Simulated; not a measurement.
**Tb3CdP: one candidate of a structure search**

Where does this trial cell of Tb3CdP go when cell and atoms are let free?

Method: DFT PBE, scalar-relativistic, plane waves, PAW; 4f electrons in the core of a trivalent norm-conserving potential.

### 1 The starting structure

The structure is hexagonal, space group P-6m2 (No. 187). The conventional cell has a = 4.707 Å, b = 4.707 Å, c = 5.811 Å, α = 90.00°, β = 90.00°, γ = 120.00°. Around Tb (site symmetry 3m) lie 5 Tb at 2.84 to 3.10 Å and 3 P at 3.07 Å and 3 Cd at 3.10 Å. Tb (site symmetry -6m2) has 3 Cd at 2.72 Å and 2 P at 2.91 Å and 6 Tb at 3.10 Å in its first shell of neighbours. Around Cd (site symmetry -6m2) lie 9 Tb at 2.72 to 3.10 Å. P (site symmetry -6m2) has 8 Tb at 2.91 to 3.07 Å in its first shell of neighbours.

As a file:

```
CELL_PARAMETERS angstrom
4.70674 0.00000 0.00000
-2.35337 4.07616 0.00000
0.00000 0.00000 5.81068
ATOMIC_POSITIONS crystal
Tb 0.00000 0.00000 0.75525
Tb 0.00000 0.00000 0.24475
Tb 0.66667 0.33333 0.50000
Cd 0.33333 0.66667 0.50000
P 0.66667 0.33333 0.00000
```

The cell is invented: species swapped into a database cell of GaNi3As (P-6m2, No. 187), with Cd on the Ga sites, Tb on the Ni sites and P on the As sites. Its size is a rough estimate.

### 2 The guess as it stands, on a coarse mesh

Contents of input.yaml:

```yaml
crystal:
  lattice:
    - [4.70673862, 0.0, 0.0]
    - [-2.35336931, 4.07615521, 0.0]
    - [0.0, 0.0, 5.81068177]
  atoms:
    - { symbol: Tb, position: [0.0, 0.0, 0.755247] }
    - { symbol: Tb, position: [0.0, 0.0, 0.244753] }
    - { symbol: Tb, position: [0.66666667, 0.33333333, 0.5] }
    - { symbol: Cd, position: [0.33333333, 0.66666667, 0.5] }
    - { symbol: P, position: [0.66666667, 0.33333333, 0.0] }
basis:
  ecutwfc: 690
kpoints:
  mp_grid: { grid: [6, 6, 4] }
hamiltonian:
  xc: pbe
  pseudopotentials:
    kind: paw
    paw: { Tb: "pseudopotentials/pbe/nc/lanthanide_3plus/Tb.nc.paw" }
scf:
  occupations: { method: gaussian, width: 0.1 }
  lower_state_search: "off"
output:
  forces: true
  stress: true
  eigenvalues: true
```

On the command line:

```bash
$ dft run input.yaml --threads 1 --pin off --max-ram 2560MiB --backend cpu --events-out ev --progress --plain --runs-dir out
```

The log of the run, shortened:

```text
Warning: RAYON_NUM_THREADS=1 ignored (pool sized by the plan → 1); use --threads N
Tb: read from a norm-conserving record beside PAW files; such a site has no one-centre terms, and under a hybrid no exact exchange with its core (scaled_semilocal), whatever hamiltonian.pseudopotentials.frozen_core_exchange says
[...]
Pseudopotentials: kind: paw
Pseudopotential: Tb, nc, valence charge 11, recommended cutoff 680.284656 eV (normal), <dir>
Pseudopotential: Cd, paw, valence charge 20, recommended cutoff 420 eV (normal), Cd.paw
Pseudopotential: P, paw, valence charge 5, recommended cutoff 420 eV (normal), P.paw
Functional definition: PBE
[...]
Crystal: 5 atoms, lattice volume = 111.480 Å³
Basis set: ecut = 690 eV, 4591 PW (Γ), exchange–correlation on 90×90×100 points (8 copies of the dense FFT grid, shifted against one another)
Bands: 35, of which v1, the nominal top of the filled ones, is band 29 counted from 1 (28 counted from 0)
Symmetry: 12 space group operations
Space group: P-6m2 (ITA 187), of the structure as read, at distance tolerance 4.8e-5 Å
k-points: 21 of 144 (time reversal used)
[...]
SCF iter   1: F=—  HF=-12491.952275 eV  |F-HF|=—  |Δ(HF+E_count)|=         —  Δρ=3.45e-2  dr2=4.25e0  ethr=3.10e-3  ⟨swp⟩=6.3  Hψ=3062  notcnv=0
[...]
SCF iter   9: F=-12490.915595 eV  HF=-12490.915595 eV  |F-HF|=9.11e-9  |Δ(HF+E_count)|=   3.12e-6  Δρ=9.05e-6  dr2=9.98e-8  ethr=1.72e-10  ⟨swp⟩=11.0  Hψ=4448  notcnv=0
[...]
SCF converged after 9 iterations
Free energy (F): -12490.915595 eV
[...]
E sigma→0 (E₀):  -12490.906916 eV
Entropy (-TS):   -0.017358 eV (-3.472 meV/atom)
Fermi energy:    13.440445 eV
[...]
--- Forces (eV/Å), atoms counted from 1 ---
  atom   1  Tb     0.00000000     0.00000000     2.48077239
  atom   2  Tb     0.00000000     0.00000000    -2.48077239
  atom   3  Tb     0.00000000     0.00000000     0.00000000
  atom   4  Cd    -0.00000000    -0.00000000     0.00000000
  atom   5  P      0.00000000     0.00000000     0.00000000
[...]
--- Stress (GPa, compression-positive) ---
       17.545059       0.000000       0.000000
        0.000000      17.545059       0.000000
        0.000000       0.000000      22.203762
  P = ⅓ Tr σ = 19.0980 GPa (190.980 kbar)
--- Band table (eV; the first three rows and the last of 21) ---
[...]
```

Run time: 34 s. Hardware: 1 thread of AMD EPYC (Zen 3), shared host; peak memory 0.46 GiB.

Read-out: pressure 19.1 GPa, largest force 2.48 eV/Å, gap on this mesh none (metal). A guess like this is first relaxed loosely on the coarse mesh.

### 3 A loose first relaxation

input.yaml: that of step 2 with these lines changed.

```diff
@@ -27 +27,6 @@
   eigenvalues: true
+relax:
+  adjacent_minimum: "off"
+  f_tol: 0.04
+  max_steps: 70
+  cell: { stress_tol: 0.4 }
```

On the command line:

```bash
$ dft run input.yaml --threads 1 --pin off --max-ram 2560MiB --backend cpu --events-out ev --progress --plain --runs-dir out
```

The log of the run:

```text
Warning: RAYON_NUM_THREADS=1 ignored (pool sized by the plan → 1); use --threads N
Tb: read from a norm-conserving record beside PAW files; such a site has no one-centre terms, and under a hybrid no exact exchange with its core (scaled_semilocal), whatever hamiltonian.pseudopotentials.frozen_core_exchange says
Engine: dft, x86_64-unknown-linux-gnu
[... 5 set-up lines as earlier in the session ...]
  parameter kappa = 0.804
  parameter beta = 0.06672455060314922
  exchange = pbe_x(kappa = kappa, mu = beta*pi^2/3)
  correlation = pbe_c(beta = beta)
Crystal: 5 atoms, lattice volume = 111.480 Å³
Basis set: ecut = 690 eV, 4591 PW (Γ), exchange–correlation on 90×90×100 points (8 copies of the dense FFT grid, shifted against one another)
Bands: 35, of which v1, the nominal top of the filled ones, is band 29 counted from 1 (28 counted from 0)
[... 2 set-up lines as earlier in the session ...]
k-points: 21 of 144 (time reversal used)
Non-local potential: Tb, projectors of the file, l = 0: 2, l = 1: 2, l = 2: 2, l = 3: 1
Non-local potential: Cd, projectors of the file, l = 0: 3, l = 1: 2, l = 2: 2, l = 3: 1
Non-local potential: P, projectors of the file, l = 0: 2, l = 1: 2, l = 2: 2
PAW form: soft (Blöchl's): semilocal exchange-correlation on the pseudo side does not see the compensation charge
PAW one-centre angular grid: Cd, 590 points (default); XC on 64 Gauss nodes
PAW one-centre angular grid: P, 110 points (default); XC on 64 Gauss nodes
Initial density: superposition of atomic densities (chi_scale 0.1, normalization cell, long waves kept (reshape's long-wave potential 0.04 eV rms))
Initial wavefunctions: pseudopotential atomic-orbital guess
Functional: x = pbe(κ = 0.804, μ = 0.2195149727645171), c = pbe(β = 0.06672455060314922)
SCF iter   1: F=—  HF=-12491.952276 eV  |F-HF|=—  |Δ(HF+E_count)|=         —  Δρ=3.45e-2  dr2=4.25e0  ethr=3.10e-3  ⟨swp⟩=6.3  Hψ=3062  notcnv=0
preconditioner: auto → Kerker (q_TF=auto, 2.447 Å⁻¹)  [metal: Δε(μ)=0.029 eV  Ē_g=6.893 eV  σ=0.100 eV  W_gap=0.16  n_scr=22 (ndim 8)  ℏωp=17.9 eV  f_vac=0.000  D(μ)=3.06/eV (n_scr^D=22)]
SCF iter   2: F=—  HF=-12491.362680 eV  |F-HF|=—  |Δ(HF+E_count)|=   5.90e-1  Δρ=2.20e-2  dr2=1.86e0  ethr=3.10e-3  ⟨swp⟩=2.8  Hψ=1047  notcnv=0  defer=15
SCF iter   3: F=—  HF=-12490.924551 eV  |F-HF|=—  |Δ(HF+E_count)|=   4.38e-1  Δρ=5.02e-3  dr2=8.51e-2  ethr=3.10e-3  ⟨swp⟩=3.0  Hψ=1150  notcnv=0  defer=15
SCF iter   4: F=—  HF=-12490.917697 eV  |F-HF|=—  |Δ(HF+E_count)|=   6.85e-3  Δρ=2.91e-3  dr2=2.15e-2  ethr=1.47e-4  ⟨swp⟩=2.6  Hψ=1343  notcnv=0  defer=13
SCF iter   5: F=—  HF=-12490.915665 eV  |F-HF|=—  |Δ(HF+E_count)|=   2.03e-3  Δρ=1.95e-3  dr2=4.43e-3  ethr=3.71e-5  ⟨swp⟩=2.9  Hψ=1161  notcnv=0  defer=13
SCF iter   6: F=—  HF=-12490.915387 eV  |F-HF|=—  |Δ(HF+E_count)|=   2.78e-4  Δρ=4.78e-4  dr2=3.09e-4  ethr=7.64e-6  ⟨swp⟩=2.7  Hψ=1338  notcnv=0  defer=13
SCF iter   7: F=—  HF=-12490.915594 eV  |F-HF|=—  |Δ(HF+E_count)|=   2.07e-4  Δρ=1.35e-4  dr2=3.26e-5  ethr=5.33e-7  ⟨swp⟩=3.0  Hψ=1175  notcnv=0  defer=13
SCF iter   8: F=—  HF=-12490.915592 eV  |F-HF|=—  |Δ(HF+E_count)|=   2.09e-6  Δρ=4.24e-5  dr2=1.86e-6  ethr=5.62e-8  ⟨swp⟩=2.2  Hψ=1018  notcnv=0  defer=13
SCF iter   9: F=-12490.915595 eV  HF=-12490.915595 eV  |F-HF|=9.08e-9  |Δ(HF+E_count)|=   3.12e-6  Δρ=9.05e-6  dr2=9.98e-8  ethr=1.72e-10  ⟨swp⟩=11.0  Hψ=4441  notcnv=0
SCF 1 converged in 9 iterations: F = -12490.915595 eV  dr2 = 9.98e-8
relax step   1: F+E_penalty+E_count = -12490.91559525 eV  Δ(F+E_penalty+E_count) = +0.000e0 eV  max|allowed force component| = 2.481e0 eV/Å  Δτ_max = 0.0000 Å  P = +19.098 GPa  Ω = 111.480 Å³  (9 SCF iters, dr2 threshold 1.00e-7 eV, accepted)
Crystal: 5 atoms, lattice volume = 125.676 Å³
Basis set: ecut = 690 eV, 5175 PW (Γ), exchange–correlation on 90×90×100 points (8 copies of the dense FFT grid, shifted against one another)
Initial density: handed on by an earlier stage of this run
Initial wavefunctions: those handed on with the density
iter 1 solved again at ethr=1.34e-3 eV; its pass at ethr=3.10e-3 eV (dr2=7.78e-1 eV) is discarded
SCF iter   1: F=—  HF=-12492.376715 eV  |F-HF|=—  |Δ(HF+E_count)|=         —  Δρ=1.31e-2  dr2=7.81e-1  ethr=1.34e-3  ⟨swp⟩=1.7  Hψ=4835  notcnv=0
preconditioner: auto → LDOS  [metal: Δε(μ)=0.017 eV  Ē_g=6.885 eV  σ=0.100 eV  W_gap=0.09  n_scr=22 (ndim 8)  ℏωp=16.9 eV  f_vac=0.018  D(μ)=3.66/eV (n_scr^D=22)  β→1.0]
SCF iter   2: F=—  HF=-12492.271191 eV  |F-HF|=—  |Δ(HF+E_count)|=   1.06e-1  Δρ=1.19e-2  dr2=2.01e-1  ethr=1.34e-3  ⟨swp⟩=3.0  Hψ=1524  notcnv=0
SCF iter   3: F=—  HF=-12492.246344 eV  |F-HF|=—  |Δ(HF+E_count)|=   2.48e-2  Δρ=9.36e-3  dr2=9.45e-2  ethr=3.46e-4  ⟨swp⟩=3.0  Hψ=1798  notcnv=0  defer=15
SCF iter   4: F=—  HF=-12492.220576 eV  |F-HF|=—  |Δ(HF+E_count)|=   2.58e-2  Δρ=3.12e-3  dr2=1.22e-2  ethr=1.63e-4  ⟨swp⟩=2.8  Hψ=1097  notcnv=0  defer=15
SCF iter   5: F=—  HF=-12492.216762 eV  |F-HF|=—  |Δ(HF+E_count)|=   3.81e-3  Δρ=1.09e-3  dr2=1.24e-3  ethr=2.10e-5  ⟨swp⟩=3.5  Hψ=1279  notcnv=0  defer=15
SCF iter   6: F=—  HF=-12492.216367 eV  |F-HF|=—  |Δ(HF+E_count)|=   3.95e-4  Δρ=2.08e-4  dr2=4.45e-5  ethr=2.14e-6  ⟨swp⟩=3.0  Hψ=1338  notcnv=0  defer=15
SCF iter   7: F=—  HF=-12492.216307 eV  |F-HF|=—  |Δ(HF+E_count)|=   6.05e-5  Δρ=2.58e-5  dr2=1.06e-6  ethr=7.67e-8  ⟨swp⟩=3.0  Hψ=1426  notcnv=0  defer=15
SCF iter   8: F=-12492.216307 eV  HF=-12492.216307 eV  |F-HF|=8.71e-9  |Δ(HF+E_count)|=   8.12e-8  Δρ=6.45e-6  dr2=3.97e-8  ethr=8.62e-10  ⟨swp⟩=12.2  Hψ=3732  notcnv=0
SCF 2 converged in 8 iterations: F = -12492.216307 eV  dr2 = 3.97e-8
relax step   2: F+E_penalty+E_count = -12492.21630679 eV  Δ(F+E_penalty+E_count) = -1.301e0 eV  max|allowed force component| = 7.346e-1 eV/Å  Δτ_max = 0.1488 Å  P = +5.480 GPa  Ω = 125.676 Å³  energy of the carried Pulay correction = -7.532e-4 eV  (8 SCF iters, dr2 threshold 5.00e-7 eV, accepted)
Crystal: 5 atoms, lattice volume = 129.879 Å³
Basis set: ecut = 690 eV, 5331 PW (Γ), exchange–correlation on 90×90×100 points (8 copies of the dense FFT grid, shifted against one another)
iter 1 solved again at ethr=4.98e-5 eV; its pass at ethr=3.10e-3 eV (dr2=2.89e-2 eV) is discarded
SCF iter   1: F=—  HF=-12492.424194 eV  |F-HF|=—  |Δ(HF+E_count)|=         —  Δρ=3.06e-3  dr2=2.99e-2  ethr=4.98e-5  ⟨swp⟩=2.3  Hψ=4477  notcnv=0
preconditioner: auto → LDOS  [metal: Δε(μ)=0.040 eV  Ē_g=6.696 eV  σ=0.100 eV  W_gap=0.22  n_scr=22 (ndim 8)  ℏωp=16.6 eV  f_vac=0.014  D(μ)=2.11/eV (n_scr^D=8)  β→1.0]
SCF iter   2: F=—  HF=-12492.416918 eV  |F-HF|=—  |Δ(HF+E_count)|=   7.28e-3  Δρ=1.83e-3  dr2=5.70e-3  ethr=4.98e-5  ⟨swp⟩=3.0  Hψ=1111  notcnv=0
SCF iter   3: F=—  HF=-12492.416035 eV  |F-HF|=—  |Δ(HF+E_count)|=   8.83e-4  Δρ=1.24e-3  dr2=1.75e-3  ethr=9.82e-6  ⟨swp⟩=3.0  Hψ=1482  notcnv=0
SCF iter   4: F=—  HF=-12492.415517 eV  |F-HF|=—  |Δ(HF+E_count)|=   5.18e-4  Δρ=1.95e-4  dr2=8.63e-5  ethr=3.02e-6  ⟨swp⟩=3.0  Hψ=1304  notcnv=0
SCF iter   5: F=—  HF=-12492.415488 eV  |F-HF|=—  |Δ(HF+E_count)|=   2.93e-5  Δρ=6.07e-5  dr2=3.79e-6  ethr=1.49e-7  ⟨swp⟩=2.7  Hψ=1088  notcnv=0
SCF iter   6: F=-12492.415489 eV  HF=-12492.415489 eV  |F-HF|=2.06e-8  |Δ(HF+E_count)|=   5.43e-7  Δρ=1.32e-5  dr2=1.89e-7  ethr=8.62e-10  ⟨swp⟩=11.0  Hψ=3834  notcnv=0
SCF 3 converged in 6 iterations: F = -12492.415489 eV  dr2 = 1.89e-7
relax step   3: F+E_penalty+E_count = -12492.41548854 eV  Δ(F+E_penalty+E_count) = -1.992e-1 eV  max|allowed force component| = 7.501e-1 eV/Å  Δτ_max = 0.0085 Å  P = +3.007 GPa  Ω = 129.879 Å³  energy of the carried Pulay correction = -9.594e-4 eV  (6 SCF iters, dr2 threshold 5.00e-7 eV, accepted)
[... 12 lines left out ...]
relax step   4: F+E_penalty+E_count = -12492.61506187 eV  Δ(F+E_penalty+E_count) = -1.996e-1 eV  max|allowed force component| = 3.335e-1 eV/Å  Δτ_max = 0.0187 Å  P = +0.832 GPa  Ω = 135.099 Å³  energy of the carried Pulay correction = -1.206e-3 eV  (7 SCF iters, dr2 threshold 5.00e-7 eV, accepted)
[... 12 lines left out ...]
relax step   5: F+E_penalty+E_count = -12492.67488234 eV  Δ(F+E_penalty+E_count) = -5.982e-2 eV  max|allowed force component| = 3.075e-2 eV/Å  Δτ_max = 0.0094 Å  P = +0.208 GPa  Ω = 137.567 Å³  energy of the carried Pulay correction = -1.319e-3 eV  (7 SCF iters, dr2 threshold 5.00e-7 eV, accepted)
[... 11 lines left out ...]
relax step   6: F+E_penalty+E_count = -12492.71298512 eV  Δ(F+E_penalty+E_count) = -3.810e-2 eV  max|allowed force component| = 2.967e-2 eV/Å  Δτ_max = 0.0000 Å  P = +0.622 GPa  Ω = 137.567 Å³  stress off target by 9.99e-1 GPa  SCF on the basis re-selected at this cell (its energy is not comparable with the rows above)  (6 SCF iters)
[... 12 lines left out ...]
relax step   7: F+E_penalty+E_count = -12492.71815204 eV  Δ(F+E_penalty+E_count) = -5.167e-3 eV  max|allowed force component| = 5.504e-2 eV/Å  Δτ_max = 0.0119 Å  P = -0.439 GPa  Ω = 140.641 Å³  energy of the carried Pulay correction = -1.508e-4 eV  (6 SCF iters, dr2 threshold 5.00e-7 eV, accepted)
[... 10 lines left out ...]
relax step   8: F+E_penalty+E_count = -12492.71996453 eV  Δ(F+E_penalty+E_count) = -1.812e-3 eV  max|allowed force component| = 1.037e-3 eV/Å  Δτ_max = 0.0034 Å  P = -0.030 GPa  Ω = 139.589 Å³  energy of the carried Pulay correction = -9.260e-5 eV  (5 SCF iters, dr2 threshold 5.00e-7 eV, accepted)
iter 1 solved again at ethr=1.29e-6 eV; its pass at ethr=3.10e-3 eV (dr2=7.49e-4 eV) is discarded
SCF iter   1: F=—  HF=-12492.720045 eV  |F-HF|=—  |Δ(HF+E_count)|=         —  Δρ=1.89e-5  dr2=2.42e-7  ethr=1.29e-6  ⟨swp⟩=4.2  Hψ=5329  notcnv=0
eigensolver tolerance schedule: the retry pair's looser diagonalisation over-reported the residual by 3097.43 of it (diagonalisation noise at an unbounded share of the residual, at the tolerance the schedule requests for it); recorded, not acted on — ethr = c·dr2/N_el stays at c = 1.0e-1
preconditioner: auto → LDOS  [metal: Δε(μ)=0.050 eV  Ē_g=6.537 eV  σ=0.100 eV  W_gap=0.27  n_scr=34 (ndim 8)  ℏωp=16.0 eV  f_vac=0.013  D(μ)=2.68/eV (n_scr^D=22)  β→1.0]
SCF iter   2: F=—  HF=-12492.720094 eV  |F-HF|=—  |Δ(HF+E_count)|=   4.89e-5  Δρ=1.19e-5  dr2=3.22e-7  ethr=4.17e-10  ⟨swp⟩=4.7  Hψ=1952  notcnv=0
SCF iter   3: F=—  HF=-12492.720094 eV  |F-HF|=—  |Δ(HF+E_count)|=   7.35e-8  Δρ=4.71e-6  dr2=2.47e-8  ethr=4.17e-10  ⟨swp⟩=3.0  Hψ=1442  notcnv=0
SCF iter   4: F=—  HF=-12492.720094 eV  |F-HF|=—  |Δ(HF+E_count)|=   3.96e-9  Δρ=2.85e-6  dr2=1.10e-8  ethr=4.27e-11  ⟨swp⟩=3.0  Hψ=1446  notcnv=0
SCF iter   5: F=-12492.720094 eV  HF=-12492.720094 eV  |F-HF|=6.55e-11  |Δ(HF+E_count)|=   3.39e-9  Δρ=4.18e-7  dr2=1.45e-10  ethr=5.52e-12  ⟨swp⟩=8.0  Hψ=3857  notcnv=0
SCF 9 converged in 5 iterations: F = -12492.720094 eV  dr2 = 1.45e-10
relax step   9: F+E_penalty+E_count = -12492.72009384 eV  Δ(F+E_penalty+E_count) = -1.293e-4 eV  max|allowed force component| = 9.611e-4 eV/Å  Δτ_max = 0.0000 Å  P = -0.029 GPa  Ω = 139.589 Å³  stress off target by 4.97e-2 GPa  SCF on the basis re-selected at this cell (its energy is not comparable with the rows above)  (5 SCF iters)
basis re-selected at this cell: Δ(F+E_penalty+E_count) = -1.293e-4 eV, ΔP = +0.001 GPa vs the last step (what re-selecting the basis moved, of the pressure what is left beyond the Pulay correction that the steps carried, after the strain that the cell walked since its last selection, with what the two solves' SCF thresholds leave and, on support functions, any second-order correction that the steps lacked; it is no measure of the basis error at this ecutwfc). This SCF's stress stands 4.97e-2 GPa from its target on what of the cell is left free (relax.cell.stress_tol is 4.00e-1 GPa) and its largest allowed force component is 9.61e-4 eV/Å (relax.f_tol is 4.00e-2 eV/Å): within both
SCF converged after 5 iterations
Free energy (F): -12492.720094 eV
Harris-Foulkes:  -12492.720094 eV  (|F-HF|=6.55e-11)
Internal energy: -12492.706716 eV  (E = F + TS)
E sigma→0 (E₀):  -12492.713405 eV
Entropy (-TS):   -0.013378 eV (-2.676 meV/atom)
Fermi energy:    10.251049 eV
--- Per-component energies (eV) ---
  E_band       = -823.551609
  E_kinetic    = 1415.888766
  E_local      = -6446.288526  (includes V_loc(G=0)·N_el)
  E_nonlocal   = 157.322680
  E_hartree    = 2733.326543
  E_xc         = -1119.455974
  E_vxc        = -876.132919  (∫ρ·V_xc dr)
  E_paw        = -4648.364019  (= ΣΔE_a)
  E_vpaw       = -540.994577  (= ΣTr[D̂ρ^β])
  E_aug_tail   = 0.000001  (compensation charges beyond the density's cutoff)
  E_ewald      = -4585.136186
  E_smearing   = -0.013378  (= −TS)
  E_closure    = 0.000000  (closes the sum)
  Σ components = -12492.720094   (vs F -12492.720094, Δ=0.00e0)
--- Forces (eV/Å), atoms counted from 1 ---
  atom   1  Tb     0.00000000     0.00000000    -0.00096113
  atom   2  Tb     0.00000000     0.00000000     0.00096113
  atom   3  Tb     0.00000000     0.00000000     0.00000000
  atom   4  Cd     0.00000000    -0.00000000    -0.00000000
  atom   5  P      0.00000000     0.00000000     0.00000000
  max |Σ_I F_I| component: 3.33e-16 eV/Å
--- Stress (GPa, compression-positive) ---
       -0.049703      -0.000000      -0.000000
       -0.000000      -0.049703       0.000000
        0.000000       0.000000       0.012561
  P = ⅓ Tr σ = -0.0289 GPa (-0.289 kbar)
--- Band table (eV; the first three rows and the last of 21) ---
  k-point 0: bands = ["-92.6491", "-53.7156", "-53.7156", "-53.6001", "-36.2457", "-36.1799", "-35.5810", "-13.2796", "-13.0030", "-13.0030", "-12.8664", "-12.8664", "-12.6506", "-12.3870", "-12.3870", "-12.3182", "0.5576", "1.4462", "1.4462", "1.5018", "1.5018", "1.5049", "5.0067", "6.9664", "7.9231", "7.9231", "9.5688", "9.5688", "9.6241", "10.3758", "10.3758", "11.2751", "11.2751", "11.8691", "12.0352"]
  k-point 1: bands = ["-92.6491", "-53.7156", "-53.7156", "-53.6001", "-36.2430", "-36.1827", "-35.5809", "-13.2555", "-12.9854", "-12.9854", "-12.8882", "-12.8882", "-12.6372", "-12.3829", "-12.3829", "-12.3623", "0.6090", "1.4466", "1.4466", "1.5010", "1.5010", "1.5064", "4.7831", "7.2610", "8.0162", "8.0162", "9.3368", "9.3368", "9.8251", "10.5638", "10.5638", "10.7442", "11.1905", "11.1905", "13.0880"]
  k-point 2: bands = ["-92.6491", "-53.7156", "-53.7156", "-53.6001", "-36.2401", "-36.1858", "-35.5807", "-13.2301", "-12.9491", "-12.9491", "-12.9285", "-12.9285", "-12.6163", "-12.4152", "-12.3789", "-12.3789", "0.6631", "1.4470", "1.4470", "1.5001", "1.5001", "1.5076", "4.5828", "7.6297", "8.1255", "8.1255", "9.1791", "9.1791", "9.4982", "10.3950", "10.3950", "10.9569", "11.5637", "11.5637", "12.6189"]
  k-point 20: bands = ["-92.6491", "-53.7157", "-53.7156", "-53.6001", "-36.2395", "-36.1825", "-35.5820", "-13.1974", "-13.0570", "-12.9955", "-12.9674", "-12.8913", "-12.7768", "-12.3529", "-12.3465", "-12.2678", "0.9192", "1.2249", "1.3119", "1.4753", "1.5400", "1.6194", "6.5187", "7.2740", "7.4676", "7.5218", "9.1183", "9.2451", "9.3290", "11.2768", "11.3327", "11.3386", "11.5716", "11.9574", "12.2325"]
--- Relaxed structure (7 steps of the walk, 7 accepted, 2 SCFs on fresh bases) ---
  F+E_penalty+E_count = -12492.72009384 eV   max|allowed force component| = 9.611e-4 eV/Å   (the final SCF, on the basis selected at the relaxed cell)
  cell:  # Å, volume = 139.5888 Å³
    - [4.810845145399067, 1.155814640073308e-17, -1.5381762495264921e-33]
    - [-2.4054225726995333, 4.166314109588632, -5.6301158282456765e-34]
    - [-1.8989481715555776e-33, -1.8989481715555776e-33, 6.964294420204408]
  atoms:
    - { symbol: Tb, position: [-5.181040782962697e-17, 1.4802973709920956e-17, 0.7789589940433294] }
    - { symbol: Tb, position: [-5.181040782962697e-17, 1.4802973709920956e-17, 0.22104100595667045] }
    - { symbol: Tb, position: [0.6666666666666666, 0.33333333333333326, 0.4999999999999999] }
    - { symbol: Cd, position: [0.3333333333333332, 0.6666666666666666, 0.4999999999999999] }
    - { symbol: P, position: [0.6666666666666666, 0.33333333333333326, 0.0] }
```

Wall time 6.5 min (1 thread of AMD EPYC (Zen 3), shared host); peak memory 0.54 GiB.

Relaxation path:

| step | energy from step 1 (eV/cell) | largest force component (eV/Å) | pressure (GPa) | volume (Å³) |
| --- | --- | --- | --- | --- |
| 1 | 0.0000 | 2.4808 | 19.10 | 111.48 |
| 2 | -1.3007 | 0.7346 | 5.48 | 125.68 |
| 3 | -1.4999 | 0.7501 | 3.01 | 129.88 |
| 4 | -1.6995 | 0.3335 | 0.83 | 135.10 |
| 5 | -1.7593 | 0.0307 | 0.21 | 137.57 |
| 6 | -1.7974 | 0.0297 | 0.62 | 137.57 |
| 7 | -1.8026 | 0.0550 | -0.44 | 140.64 |
| 8 | -1.8044 | 0.0010 | -0.03 | 139.59 |
| 9 | -1.8045 | 0.0010 | -0.03 | 139.59 |

Step 1 is the start. Steps 6, 9 each repeat the geometry before them on a plane-wave basis chosen anew, so the energy can jump there without any move.

|  | before | after | change |
| --- | --- | --- | --- |
| a (Å) | 4.707 | 4.811 | +2.2 % |
| b (Å) | 4.707 | 4.811 | +2.2 % |
| c (Å) | 5.811 | 6.964 | +19.9 % |
| volume (Å³/atom) | 22.30 | 27.92 | +25.2 % |
| shortest distance (Å) | 2.717 | 2.778 | +2.2 % |
| space group (0.01 Å) | P-6m2 | P-6m2 | same |

The run keeps the 12 symmetry operations of the start, so it could not have lowered the symmetry.

(Continued in part 2 of 2.)
